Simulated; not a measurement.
# CH₇ClOSi₂: single points with varied inputs, part 2 of 2

Gaussian basis; the settings change from run to run.

### Step 6. CCSD(T)/def2-SVP

This run has 4 DIIS vectors, high accuracy, the search for lower states set to light.

File in.yaml:

```yaml
crystal:
  periodic: [false, false, false]
  atoms:
    - {symbol: C, position_ang: [1.054747, 1.939114, -0.770972]}
    - {symbol: O, position_ang: [0.071442, 0.960047, -0.517504]}
    - {symbol: Si, position_ang: [0.378243, -0.408161, 0.343496]}
    - {symbol: Si, position_ang: [-1.621214, -1.619179, 0.416491]}
    - {symbol: Cl, position_ang: [-1.224248, -3.339928, 1.491804]}
    - {symbol: H, position_ang: [1.893746, 1.523547, -1.340686]}
    - {symbol: H, position_ang: [1.441611, 2.366602, 0.161117]}
    - {symbol: H, position_ang: [0.598474, 2.738300, -1.356961]}
    - {symbol: H, position_ang: [0.836941, -0.082550, 1.725660]}
    - {symbol: H, position_ang: [1.451456, -1.220109, -0.301270]}
    - {symbol: H, position_ang: [-2.709158, -0.888262, 1.113394]}
    - {symbol: H, position_ang: [-2.095139, -2.024522, -0.930570]}
basis:
  gaussian: {orbitals: def2-SVP}
hamiltonian: {xc: {name: HF}}
correlation: {method: ccsd_t, diis_vectors: 4}
accuracy: high
scf: {lower_state_search: light}
```

Run with:

```bash
> dft run in.yaml --threads 4 --pin off --events-out ev --progress --plain --max-ram 10444MiB
```

The program printed, shortened:

```text
Functional definition: HF
  name "HF"
  cite "Fock, Z. Phys. 61, 126 (1930) doi:10.1007/BF01340294"
  parent pbe
[...]
2602 factors; integrals over basis functions are off by at most 1.1e-8 eV
[...]
mean field -31397.21536865 eV, -1153.8263830010 hartree, gradient 3.0e-8 eV, S^2 0.000000; 0 other end points of the search recorded, 0 dependent functions left out
17 core orbitals not correlated: weight in the atoms' cores, before any rotation towards them, 1.000 or more for the frozen orbitals, at most 0.000 for the correlated occupied ones
reference -31397.21536865 eV, -1153.8263830010 hartree; 16, 16 occupied and 84, 84 virtual orbitals, 2602 factors
second order -17.71812275 eV of doubles, -0.00000000 eV of singles
cycle   1  -18.92376801 eV  change    -1.2e0 eV  update   9.9e-2
[...]
cycle  21  -19.55561684 eV  change  -7.5e-10 eV  update   3.1e-9
perturbative correction -0.46856845 eV, -0.0172195729 hartree
Total energy: -31417.23955394 eV, -1154.5622582374 hartree
```

Run time: 17 s. Hardware: 4 threads of Arm Neoverse V1, shared host; peak memory 0.96 GiB.

T1 0.011.

### Step 7. PBE/6-31++G**

Set apart from the defaults: D3(BJ) dispersion, the search for lower states set to full.

Edit in.yaml of step 6 so:

```diff
@@ -16,6 +16,5 @@
 basis:
-  gaussian: {orbitals: def2-SVP}
-hamiltonian: {xc: {name: HF}}
-correlation: {method: ccsd_t, diis_vectors: 4}
-accuracy: high
-scf: {lower_state_search: light}
+  gaussian: {orbitals: "6-31++G**"}
+hamiltonian: {xc: {name: PBE}, dispersion: d3bj}
+scf: {lower_state_search: full}
+output: {forces: true}
```

Same command.

The program printed, shortened:

```text
Functional definition: PBE
  name "PBE"
  cite "Perdew, Burke & Ernzerhof, Phys. Rev. Lett. 77, 3865 (1996) doi:10.1103/PhysRevLett.77.3865"
  parent pbe
[...]
1494 factors; their error is unknown
[...]
mean field -31459.42251689 eV, -1156.1124535333 hartree, gradient 2.7e-5 eV, S^2 0.000000; 0 other end points of the search recorded, 0 dependent functions left out
[...]
reference -31459.42261701 eV, -1156.1124572124 hartree; 33, 33 occupied and 116, 116 virtual orbitals, 1494 factors
Total energy: -31459.70177470 eV, -1156.1227160685 hartree
Atom 0 at     1.054747     1.939114    -0.770972 Å, force     0.197890     0.172225    -0.036880 eV/Å
Atom 1 at     0.071442     0.960047    -0.517504 Å, force    -0.697952     0.458886    -0.468042 eV/Å
Atom 2 at     0.378243    -0.408161     0.343496 Å, force     0.085613    -0.753600     0.448891 eV/Å
Atom 3 at    -1.621214    -1.619179     0.416491 Å, force     0.042679     0.313833    -0.162567 eV/Å
Atom 4 at    -1.224248    -3.339928     1.491804 Å, force     0.088573    -0.457707     0.282033 eV/Å
Atom 5 at     1.893746     1.523547    -1.340686 Å, force     0.288269    -0.120877    -0.196961 eV/Å
Atom 6 at     1.441611     2.366602     0.161117 Å, force     0.137455     0.159950     0.303292 eV/Å
Atom 7 at     0.598474     2.738300    -1.356961 Å, force    -0.145051     0.260874    -0.190111 eV/Å
Atom 8 at     0.836941    -0.082550     1.725660 Å, force     0.072222     0.039485     0.221764 eV/Å
Atom 9 at     1.451456    -1.220109    -0.301270 Å, force     0.167744    -0.137854    -0.094075 eV/Å
Atom 10 at    -2.709158    -0.888262     1.113394 Å, force    -0.166403     0.120330     0.105494 eV/Å
Atom 11 at    -2.095139    -2.024522    -0.930570 Å, force    -0.071039    -0.055545    -0.212837 eV/Å
Dipole moment:     0.197591     0.430361    -0.180294 e Å
```

Wall time 2.1 s (4 threads of Arm Neoverse V1, shared host).

Largest force 0.957 eV/Å, dipole 2.43 D.

### Step 8. B3LYP/6-31G

Set apart from the defaults: D3(BJ) dispersion, high accuracy.

Edit in.yaml of step 7 so:

```diff
@@ -16,5 +16,4 @@
 basis:
-  gaussian: {orbitals: "6-31++G**"}
-hamiltonian: {xc: {name: PBE}, dispersion: d3bj}
-scf: {lower_state_search: full}
-output: {forces: true}
+  gaussian: {orbitals: 6-31G}
+hamiltonian: {xc: {name: B3LYP}, dispersion: d3bj}
+accuracy: high
```

The command is unchanged.

The program printed, shortened:

```text
Functional definition: B3LYP
  name "B3LYP"
  cite "Stephens, Devlin, Chabalowski & Frisch, J. Phys. Chem. 98, 11623 (1994) doi:10.1021/j100096a001"
  cite "Becke, Phys. Rev. A 38, 3098 (1988) doi:10.1103/PhysRevA.38.3098"
  cite "Lee, Yang & Parr, Phys. Rev. B 37, 785 (1988) doi:10.1103/PhysRevB.37.785"
  cite "Vosko, Wilk & Nusair, Can. J. Phys. 58, 1200 (1980) doi:10.1139/p80-159"
[...]
1775 factors; integrals over basis functions are off by at most 8.7e-9 eV
[...]
mean field -31474.09560147 eV, -1156.6516794459 hartree, gradient 3.7e-8 eV, S^2 0.000000; 0 other end points of the search recorded, 0 dependent functions left out
reference -31474.09564887 eV, -1156.6516811876 hartree; 33, 33 occupied and 38, 38 virtual orbitals, 1775 factors
Total energy: -31474.60732823 eV, -1156.6704850575 hartree
```

Run time: 2.8 s. Hardware: 4 threads of Arm Neoverse V1, shared host; peak memory 0.28 GiB.

### Step 9. PBE-QIDH/ANO-RCC-VTZP

This run has multiplicity 3, coordinates scaled by 1.05, density fitting with cc-pVTZ-jkfit, a grid of angular degree 11, relativity set to scalar.

File in.yaml:

```yaml
crystal:
  periodic: [false, false, false]
  atoms:
    - {symbol: C, position_ang: [1.107484, 2.036070, -0.809521]}
    - {symbol: O, position_ang: [0.075014, 1.008049, -0.543379]}
    - {symbol: Si, position_ang: [0.397155, -0.428569, 0.360671]}
    - {symbol: Si, position_ang: [-1.702275, -1.700138, 0.437316]}
    - {symbol: Cl, position_ang: [-1.285460, -3.506925, 1.566394]}
    - {symbol: H, position_ang: [1.988433, 1.599725, -1.407720]}
    - {symbol: H, position_ang: [1.513691, 2.484933, 0.169173]}
    - {symbol: H, position_ang: [0.628397, 2.875215, -1.424809]}
    - {symbol: H, position_ang: [0.878788, -0.086678, 1.811943]}
    - {symbol: H, position_ang: [1.524029, -1.281114, -0.316334]}
    - {symbol: H, position_ang: [-2.844616, -0.932675, 1.169064]}
    - {symbol: H, position_ang: [-2.199896, -2.125748, -0.977098]}
basis:
  gaussian: {orbitals: ANO-RCC-VTZP, fitting: {mean_field: cc-pVTZ-jkfit}, final_grid: {core_spheres: 5, valence_spheres: 4, degree: 11}}
magnetization: {spin_polarized: true, initial_magnetization: 2}
hamiltonian: {xc: {name: PBE-QIDH}, pseudopotentials: {relativity: scalar}}
```

The command is unchanged.

The program printed, shortened:

```text
Functional definition: PBE-QIDH
  name "PBE-QIDH"
  cite "Brémond, Sancho-García, Pérez-Jiménez & Adamo, J. Chem. Phys. 141, 031101 (2014) doi:10.1063/1.4890314"
  cite "Perdew, Burke & Ernzerhof, Phys. Rev. Lett. 77, 3865 (1996) doi:10.1103/PhysRevLett.77.3865"
[...]
731 factors; integrals over basis functions are off by at most 4.5e-1 eV
[...]
mean field -31517.54231377 eV, -1158.2483166735 hartree, gradient 6.4e-6 eV, S^2 2.008544; 5 other end points of the search recorded, 0 dependent functions left out
17 core orbitals not correlated: weight in the atoms' cores, before any rotation towards them, 1.000 or more for the frozen orbitals, at most 0.000 for the correlated occupied ones
reference -31517.54234201 eV, -1158.2483177112 hartree; 17, 15 occupied and 226, 228 virtual orbitals, 731 factors
second order -26.58756904 eV of doubles, -0.00000000 eV of singles
Total energy: -31526.40486502 eV, -1158.5740094248 hartree
Relativity: scalar
```

Run time: 21 s. Hardware: 4 threads of Arm Neoverse V1, shared host; peak memory 0.74 GiB.

⟨S²⟩ 2.009.

### Step 10. B97/def2-TZVPP

This run has coordinates scaled by 1.05, high accuracy.

Edit in.yaml of step 9 so:

```diff
@@ -16,4 +16,5 @@
 basis:
-  gaussian: {orbitals: ANO-RCC-VTZP, fitting: {mean_field: cc-pVTZ-jkfit}, final_grid: {core_spheres: 5, valence_spheres: 4, degree: 11}}
-magnetization: {spin_polarized: true, initial_magnetization: 2}
-hamiltonian: {xc: {name: PBE-QIDH}, pseudopotentials: {relativity: scalar}}
+  gaussian: {orbitals: def2-TZVPP}
+hamiltonian: {xc: {name: B97}}
+accuracy: high
+output: {forces: true}
```

The command is unchanged.

The program printed, shortened:

```text
Functional definition: B97
  name "B97"
  cite "Becke, J. Chem. Phys. 107, 8554 (1997) doi:10.1063/1.475007"
[...]
      + integral(e_c_pw_opposite_spin*poly(b97_u_opposite, cos0, cos1, cos2))
4980 factors; integrals over basis functions are off by at most 6.9e-8 eV
[...]
mean field -31474.89650189 eV, -1156.6811119933 hartree, gradient 7.4e-8 eV, S^2 0.000000; 0 other end points of the search recorded, 0 dependent functions left out
[...]
reference -31474.89650490 eV, -1156.6811121040 hartree; 33, 33 occupied and 253, 253 virtual orbitals, 4980 factors
Total energy: -31474.89650490 eV, -1156.6811121040 hartree
Atom 0 at     1.107484     2.036070    -0.809521 Å, force     0.144901    -0.032093     0.061594 eV/Å
Atom 1 at     0.075014     1.008049    -0.543379 Å, force     1.366132    -0.256874     0.556460 eV/Å
Atom 2 at     0.397155    -0.428569     0.360671 Å, force     0.288576     0.766742    -0.343938 eV/Å
Atom 3 at    -1.702275    -1.700138     0.437316 Å, force    -0.238319    -0.234597     0.057061 eV/Å
Atom 4 at    -1.285460    -3.506925     1.566394 Å, force    -0.261272     1.095220    -0.686095 eV/Å
Atom 5 at     1.988433     1.599725    -1.407720 Å, force    -1.251021     0.525440     0.823859 eV/Å
Atom 6 at     1.513691     2.484933     0.169173 Å, force    -0.610675    -0.668939    -1.303694 eV/Å
Atom 7 at     0.628397     2.875215    -1.424809 Å, force     0.533912    -1.263392     0.869951 eV/Å
Atom 8 at     0.878788    -0.086678     1.811943 Å, force    -0.374786    -0.236579    -1.079897 eV/Å
Atom 9 at     1.524029    -1.281114    -0.316334 Å, force    -0.848522     0.640209     0.482454 eV/Å
Atom 10 at    -2.844616    -0.932675     1.169064 Å, force     0.868351    -0.616949    -0.526619 eV/Å
Atom 11 at    -2.199896    -2.125748    -0.977098 Å, force     0.382722     0.281813     1.088864 eV/Å
Dipole moment:     0.207665     0.433328    -0.178851 e Å
```

Run time: 42 s. Hardware: 4 threads of Arm Neoverse V1, shared host; peak memory 2.5 GiB.

Largest force 1.624 eV/Å, dipole 2.46 D.

### Step 11. All runs side by side

| level | charge | multiplicity | geometry | functions | energy (eV) | time |
| --- | --- | --- | --- | --- | --- | --- |
| wB97/def2-mTZVP | 0 | 1 | relaxed | 130 | -31543.578 | 4.3 s |
| B2GP-PLYP/STO-3G | 0 | 3 | shaken | 44 | -31087.179 | 4.8 s |
| wB97X/aug-cc-pVTZ | 0 | 1 | scaled | 403 | -31478.744 | 26 s |
| revPBE/aug-pcseg-2 | -1 | 2 | shaken | 403 | -31467.619 | 2.1 min |
| CCSD(T)/def2-SVP | 0 | 1 | relaxed | 117 | -31417.240 | 17 s |
| PBE/6-31++G** | 0 | 1 | relaxed | 149 | -31459.702 | 2.1 s |
| B3LYP/6-31G | 0 | 1 | relaxed | 71 | -31474.607 | 2.8 s |
| PBE-QIDH/ANO-RCC-VTZP | 0 | 3 | scaled | 260 | -31526.405 | 21 s |
| B97/def2-TZVPP | 0 | 1 | scaled | 286 | -31474.897 | 42 s |

### Step 12. Outcome

The summary covers parts 1 to 2.

| quantity | value |
| --- | --- |
| runs | 9 |
| quickest | PBE/6-31++G**, 2.1 s |
| slowest | revPBE/aug-pcseg-2, 2.1 min |
| spread of total energies, same state and geometry | 126.3 eV |
| dipole, same state and geometry | 2.43 to 2.61 D |

**Reading.** revPBE/aug-pcseg-2 took 57 times as long as PBE/6-31++G**. The jobs differ in tasks and options as well as level. Total energies at one charge and spin differ by 126 eV between levels, so only differences within one level mean anything. Some of these runs are scalar-relativistic and others not, which shifts the totals of all-electron atoms past neon by eV; core potentials, where a basis has them, take the core out of the total altogether. At the PBE0-D4/def2-TZVP geometry and in the same state, runs without warnings or point charges leave forces up to 0.96 eV/Å (PBE/6-31++G**), against 1.8 eV/Å where the atoms were moved.
